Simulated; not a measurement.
# C₂H₄SSi: single points with varied inputs, part 2 of 2

Gaussian basis; the settings change from run to run. The steps go on from the part before.

### 7 CAM-B3LYP/def2-TZVP

This run has unrestricted orbitals.

Input file in.yaml:

```yaml
crystal:
  periodic: [false, false, false]
  atoms:
    - {symbol: C, position_ang: [-0.656360, 1.440297, -0.250526]}
    - {symbol: C, position_ang: [-0.153273, 0.217406, -0.280800]}
    - {symbol: Si, position_ang: [0.641831, -1.235462, 0.444404]}
    - {symbol: S, position_ang: [0.028508, -1.014593, -1.566330]}
    - {symbol: H, position_ang: [-1.082653, 1.914146, -1.128578]}
    - {symbol: H, position_ang: [-0.653356, 2.007012, 0.673578]}
    - {symbol: H, position_ang: [2.090860, -1.230039, 0.739435]}
    - {symbol: H, position_ang: [-0.123257, -2.155867, 1.312917]}
basis:
  gaussian: {orbitals: def2-TZVP}
magnetization: {spin_polarized: true, initial_magnetization: 0}
hamiltonian: {xc: {name: CAM-B3LYP}}
output: {forces: true}
```

Launch:

```console
$ dft run in.yaml --threads 2 --pin off --events-out ev --progress --plain --max-ram 4352MiB
```

Output, cut to the lines that bear on the results:

```text
Functional definition: CAM-B3LYP
  name "CAM-B3LYP"
  cite "Yanai, Tew & Handy, Chem. Phys. Lett. 393, 51 (2004) doi:10.1016/j.cplett.2004.06.011"
  cite "Iikura, Tsuneda, Yanai & Hirao, J. Chem. Phys. 115, 3540 (2001) doi:10.1063/1.1383587"
  cite "Becke, Phys. Rev. A 38, 3098 (1988) doi:10.1103/PhysRevA.38.3098"
  cite "Lee, Yang & Parr, Phys. Rev. B 37, 785 (1988) doi:10.1103/PhysRevB.37.785"
  cite "Vosko, Wilk & Nusair, Can. J. Phys. 58, 1200 (1980) doi:10.1139/p80-159"
[...]
  # Exact exchange under (alpha + beta erf(omega r))/r, Becke's under what is left of 1/r.
[...]
1068 factors; their error is unknown
270 factors; integrals over basis functions are off by at most 2.0e-5 eV
[...]
mean field -20851.61691330 eV, -766.2827878303 hartree, gradient 2.6e-5 eV, S^2 0.000000; 0 other end points of the search recorded, 0 dependent functions left out
[...]
reference -20851.61703852 eV, -766.2827924321 hartree; 23, 23 occupied and 137, 137 virtual orbitals, 1068 factors
Total energy: -20851.61703852 eV, -766.2827924321 hartree
Atom 0 at    -0.656360     1.440297    -0.250526 Å, force     0.086316    -0.202586     0.013810 eV/Å
Atom 1 at    -0.153273     0.217406    -0.280800 Å, force    -0.080351     0.257707     0.103142 eV/Å
Atom 2 at     0.641831    -1.235462     0.444404 Å, force     0.021706    -0.031993     0.029718 eV/Å
Atom 3 at     0.028508    -1.014593    -1.566330 Å, force     0.015498    -0.063607    -0.040107 eV/Å
Atom 4 at    -1.082653     1.914146    -1.128578 Å, force     0.029233    -0.031132     0.056362 eV/Å
Atom 5 at    -0.653356     2.007012     0.673578 Å, force    -0.008301    -0.023112    -0.067339 eV/Å
Atom 6 at     2.090860    -1.230039     0.739435 Å, force    -0.150574    -0.002643    -0.017116 eV/Å
Atom 7 at    -0.123257    -2.155867     1.312917 Å, force     0.086472     0.097367    -0.078469 eV/Å
Dipole moment:     0.093091    -0.020712     0.326159 e Å
```

It took 7 s on 2 threads of Arm Neoverse V1, shared host; peak memory 0.49 GiB.

Largest force 0.289 eV/Å, dipole 1.63 D, ⟨S²⟩ 0.000.

### 8 wPBEh/def2-mTZVPP

Options: charge +1, multiplicity 2, restricted open-shell orbitals.

in.yaml: that of step 7 with these lines changed.

```diff
@@ -12,5 +12,5 @@
 basis:
-  gaussian: {orbitals: def2-TZVP}
-magnetization: {spin_polarized: true, initial_magnetization: 0}
-hamiltonian: {xc: {name: CAM-B3LYP}}
-output: {forces: true}
+  gaussian: {orbitals: def2-mTZVPP}
+total_charge: 1
+magnetization: {spin_polarized: false, initial_magnetization: 1}
+hamiltonian: {xc: {name: wPBEh}}
```

Same command.

Output, cut to the lines that bear on the results:

```text
Functional definition: wPBEh
  name "wPBEh"
  cite "Heyd, Scuseria & Ernzerhof, J. Chem. Phys. 118, 8207 (2003) doi:10.1063/1.1564060"
  cite "Krukau, Vydrov, Izmaylov & Scuseria, J. Chem. Phys. 125, 224106 (2006) doi:10.1063/1.2404663"
  cite "Heyd & Scuseria, J. Chem. Phys. 120, 7274 (2004) doi:10.1063/1.1668634"
  cite "Ernzerhof & Perdew, J. Chem. Phys. 109, 3313 (1998) doi:10.1063/1.476928"
  cite "Perdew, Burke & Ernzerhof, Phys. Rev. Lett. 77, 3865 (1996) doi:10.1103/PhysRevLett.77.3865"
  parent pbe
[...]
1112 factors; their error is unknown
97 factors; integrals over basis functions are off by at most 3.9e-7 eV
[...]
mean field -20834.82099867 eV, -765.6655493521 hartree, gradient 5.5e-5 eV, S^2 0.750000; 4 other end points of the search recorded, 0 dependent functions left out
reference -20834.82103745 eV, -765.6655507775 hartree; 23, 22 occupied and 89, 90 virtual orbitals, 1112 factors
Total energy: -20834.82103745 eV, -765.6655507775 hartree
```

Wall time 6 s (2 threads of Arm Neoverse V1, shared host).

### 9 wB97/def2-SVPD

in.yaml: that of step 8 with these lines changed.

```diff
@@ -12,5 +12,4 @@
 basis:
-  gaussian: {orbitals: def2-mTZVPP}
-total_charge: 1
-magnetization: {spin_polarized: false, initial_magnetization: 1}
-hamiltonian: {xc: {name: wPBEh}}
+  gaussian: {orbitals: def2-SVPD}
+hamiltonian: {xc: {name: wB97}}
+output: {forces: true}
```

Launched as before.

Output, cut to the lines that bear on the results:

```text
Functional definition: wB97
  name "wB97"
  cite "Chai & Head-Gordon, J. Chem. Phys. 128, 084106 (2008) doi:10.1063/1.2834918"
  cite "Becke, J. Chem. Phys. 107, 8554 (1997) doi:10.1063/1.475007"
[...]
  # The coefficients of nought are those of the uniform gas.
[...]
      + integral(e_c_pw_opposite_spin*poly(b97_u_opposite, 1, cos1, cos2, cos3, cos4))
1092 factors; their error is unknown
557 factors; integrals over basis functions are off by at most 4.1e-5 eV
[...]
mean field -20842.99933190 eV, -765.9660975551 hartree, gradient 5.2e-5 eV, S^2 0.000000; 0 other end points of the search recorded, 0 dependent functions left out
[...]
reference -20842.99931843 eV, -765.9660970600 hartree; 23, 23 occupied and 100, 100 virtual orbitals, 1092 factors
Total energy: -20842.99931843 eV, -765.9660970600 hartree
Atom 0 at    -0.656360     1.440297    -0.250526 Å, force    -0.062271     0.152326     0.012264 eV/Å
Atom 1 at    -0.153273     0.217406    -0.280800 Å, force     0.038473    -0.128761    -0.061327 eV/Å
Atom 2 at     0.641831    -1.235462     0.444404 Å, force     0.133783    -0.220765     0.157856 eV/Å
Atom 3 at     0.028508    -1.014593    -1.566330 Å, force     0.002639    -0.082707    -0.120448 eV/Å
Atom 4 at    -1.082653     1.914146    -1.128578 Å, force    -0.134057     0.131854    -0.310032 eV/Å
Atom 5 at    -0.653356     2.007012     0.673578 Å, force     0.005943     0.181875     0.317635 eV/Å
Atom 6 at     2.090860    -1.230039     0.739435 Å, force     0.069929     0.008626    -0.014098 eV/Å
Atom 7 at    -0.123257    -2.155867     1.312917 Å, force    -0.054441    -0.042448     0.018149 eV/Å
Dipole moment:     0.093206     0.001345     0.362161 e Å
```

Wall time 6 s (2 threads of Arm Neoverse V1, shared host).

Largest force 0.366 eV/Å, dipole 1.80 D.

### 10 PBE0-DH/cc-pVTZ

Set apart from the defaults: finite nuclei, relativity set to scalar, the search for lower states set to light.

in.yaml: that of step 9 with these lines changed.

```diff
@@ -12,4 +12,5 @@
 basis:
-  gaussian: {orbitals: def2-SVPD}
-hamiltonian: {xc: {name: wB97}}
+  gaussian: {orbitals: cc-pVTZ, nuclear_model: gaussian}
+hamiltonian: {xc: {name: PBE0-DH}, pseudopotentials: {relativity: scalar}}
+scf: {lower_state_search: light}
 output: {forces: true}
```

Launched as before.

Output, cut to the lines that bear on the results:

```text
Functional definition: PBE0-DH
  name "PBE0-DH"
  cite "Brémond & Adamo, J. Chem. Phys. 135, 024106 (2011) doi:10.1063/1.3604569"
  cite "Perdew, Burke & Ernzerhof, Phys. Rev. Lett. 77, 3865 (1996) doi:10.1103/PhysRevLett.77.3865"
[...]
1056 factors; integrals over basis functions are off by at most 1.1e-3 eV
[...]
mean field -20880.92957420 eV, -767.3600082493 hartree, gradient 7.9e-6 eV, S^2 0.000000; 0 other end points of the search recorded, 0 dependent functions left out
12 core orbitals not correlated: weight in the atoms' cores, before any rotation towards them, 1.000 or more for the frozen orbitals, at most 0.000 for the correlated occupied ones
reference -20880.92959308 eV, -767.3600089434 hartree; 11, 11 occupied and 161, 161 virtual orbitals, 1056 factors
second order -20.86412659 eV of doubles, -0.00000000 eV of singles
[...]
Total energy: -20883.53760891 eV, -767.4558517572 hartree
Relativity: scalar
Atom 0 at    -0.656360     1.440297    -0.250526 Å, force     0.004602    -0.022482    -0.011100 eV/Å
Atom 1 at    -0.153273     0.217406    -0.280800 Å, force    -0.068961     0.196008     0.047676 eV/Å
Atom 2 at     0.641831    -1.235462     0.444404 Å, force     0.039891    -0.039515     0.087793 eV/Å
Atom 3 at     0.028508    -1.014593    -1.566330 Å, force    -0.006598    -0.009947    -0.038804 eV/Å
Atom 4 at    -1.082653     1.914146    -1.128578 Å, force     0.064879    -0.079431     0.115798 eV/Å
Atom 5 at    -0.653356     2.007012     0.673578 Å, force     0.006059    -0.093296    -0.124921 eV/Å
Atom 6 at     2.090860    -1.230039     0.739435 Å, force    -0.081517    -0.001869    -0.022293 eV/Å
Atom 7 at    -0.123257    -2.155867     1.312917 Å, force     0.041645     0.050532    -0.054149 eV/Å
Dipole moment:     0.086859    -0.008743     0.321414 e Å
```

Run time: 13 s. Hardware: 2 threads of Arm Neoverse V1, shared host; peak memory 0.57 GiB.

Largest force 0.213 eV/Å, dipole 1.60 D.

### 11 The runs in one table

```tsv
level	charge	multiplicity	geometry	functions	energy (eV)	time
LC-wPBE/ANO-RCC-VTZP	0	1	relaxed	184	-20892.744	13 s
SPW92/def2-mTZVPP	1	2	relaxed	112	-20754.528	1.9 s
wB97X/cc-pVTZ-DK	1	2	relaxed, point charge	184	-20829.517	11 s
PBE-QIDH/aug-cc-pVTZ	1	2	shaken	284	-20828.937	4.9 min
CCSD(T)/def2-TZVPP	0	1	relaxed	202	-20822.746	69 s
CAM-B3LYP/def2-TZVP	0	1	relaxed	160	-20851.617	7 s
wPBEh/def2-mTZVPP	1	2	relaxed	112	-20834.821	6 s
wB97/def2-SVPD	0	1	relaxed	123	-20842.999	6 s
PBE0-DH/cc-pVTZ	0	1	relaxed	184	-20883.538	13 s
```

### 12 Summary of results

This closing draws on all 2 parts.

| quantity | value |
| --- | --- |
| runs | 9 |
| quickest | SPW92/def2-mTZVPP, 1.9 s |
| slowest | PBE-QIDH/aug-cc-pVTZ, 4.9 min |
| spread of total energies, same state and geometry | 70.0 eV |
| dipole, same state and geometry | 1.60 to 1.80 D |

What this shows: PBE-QIDH/aug-cc-pVTZ took 158 times as long as SPW92/def2-mTZVPP. The jobs differ in tasks and options as well as level. Total energies at one charge and spin differ by 70 eV between levels, so only differences within one level mean anything. Some of these runs are scalar-relativistic and others not, which shifts the totals of all-electron atoms past neon by eV; core potentials, where a basis has them, take the core out of the total altogether. At the PBE0-D4/def2-TZVP geometry and in the same state, runs without warnings or point charges leave forces up to 0.38 eV/Å (LC-wPBE/ANO-RCC-VTZP). At that geometry and state the dipole changes by 12 % between the lowest and highest value.
